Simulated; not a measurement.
# The first electron to leave Yb

Aim: remove one electron from each of the outer sub-shells of Yb ([Xe] 4f14 6s2) in turn, let the ion relax, and find the cheapest removal. The parent's configuration is the lowest that an earlier search found at this level.

Method: scalar-relativistic Kohn-Sham, PBE, spin-polarised, spherical densities, finite nucleus; open shells are filled with parallel spins first. Code: a radial shooting solver on a logarithmic mesh, Libxc functionals.

4 further runs of the same task are left out: 4 set aside as unsound or not needed.

## 1. What is computed

```
element            : ytterbium (Z = 70)
charge             : 0
electrons          : 70
configuration      : [Xe] 4f14 6s2
nuclear rms radius : 5.3108 fm
```

Outer shells as boxes (Hund's rule):

Yb
```
[Xe] core
4f [↑↓][↑↓][↑↓][↑↓][↑↓][↑↓][↑↓]
6s [↑↓]
```

## 2. The parent, Yb

The run's settings:

```text
Z 70
configuration [Xe] 4f14 6s2
relativity scalar-relativistic
functional pbe,pbe
spin polarised
nucleus finite rms 5.3108 fm
c 137.035999084
```

## 3. Remove 4f: [Xe] 4f13 6s2

Settings, as their differences from step 2:

```diff
@@ -1,3 +1,3 @@
 Z 70
-configuration [Xe] 4f14 6s2
+configuration [Xe] 4f13 6s2
 relativity scalar-relativistic
```

## 4. Remove 6s: [Xe] 4f14 6s1

Settings, as their differences from step 3:

```diff
@@ -1,3 +1,3 @@
 Z 70
-configuration [Xe] 4f13 6s2
+configuration [Xe] 4f14 6s1
 relativity scalar-relativistic
```

## 5. Remove 5p: [Kr] 4d10 4f14 5s2 5p5 6s2

The run's settings:

```text
Z 70
configuration [Kr] 4d10 4f14 5s2 5p5 6s2
relativity scalar-relativistic
functional pbe,pbe
spin polarised
nucleus finite rms 5.3108 fm
c 137.035999084
```

## 6. Remove 5s: [Kr] 4d10 4f14 5s1 5p6 6s2

The run's settings:

```text
Z 70
configuration [Kr] 4d10 4f14 5s1 5p6 6s2
relativity scalar-relativistic
functional pbe,pbe
spin polarised
nucleus finite rms 5.3108 fm
c 137.035999084
```

## 7. Ion rearranged (move 6s to 6p after a removal): [Xe] 4f14 6p1

The run's settings:

```text
Z 70
configuration [Xe] 4f14 6p1
relativity scalar-relativistic
functional pbe,pbe
spin polarised
nucleus finite rms 5.3108 fm
c 137.035999084
```

## 8. Ion rearranged (move 6s to 5d after a removal): [Xe] 4f14 5d1

Settings, as their differences from step 7:

```diff
@@ -1,3 +1,3 @@
 Z 70
-configuration [Xe] 4f14 6p1
+configuration [Xe] 4f14 5d1
 relativity scalar-relativistic
```

Q: Predict the outcome of this session. Wanted: for each run, case; final configuration; Δ-SCF; −ε of the level emptied.

As calculated:

```csv
case,final configuration,Δ-SCF (eV),−ε of the level emptied (eV)
remove 6s,[Xe] 4f14 6s1,6.336,3.920
ion rearranged (move 6s to 5d after a removal),[Xe] 4f14 5d1,9.313,-
ion rearranged (move 6s to 6p after a removal),[Xe] 4f14 6p1,10.144,-
remove 4f,[Xe] 4f13 6s2,10.218,3.021
remove 5p,[Kr] 4d10 4f14 5s2 5p5 6s2,32.771,27.428
remove 5s,[Kr] 4d10 4f14 5s1 5p6 6s2,60.832,54.909
```

What this shows: The 6s electron leaves first, at 6.336 eV; the next cheapest, 4f, costs 10.218 eV. The highest eigenvalue of the parent belongs to 4f, so the eigenvalues alone would have pointed elsewhere. NIST lists 6.254 eV (measured), between the same two configurations. 

**Sources of the measured values.**

From NIST: ionisation energy of Yb 6.25416 eV.

Run times: 7 timed runs behind this took 0.24 to 3 s of wall time each (median 0.26 s), on one thread (processor not recorded).
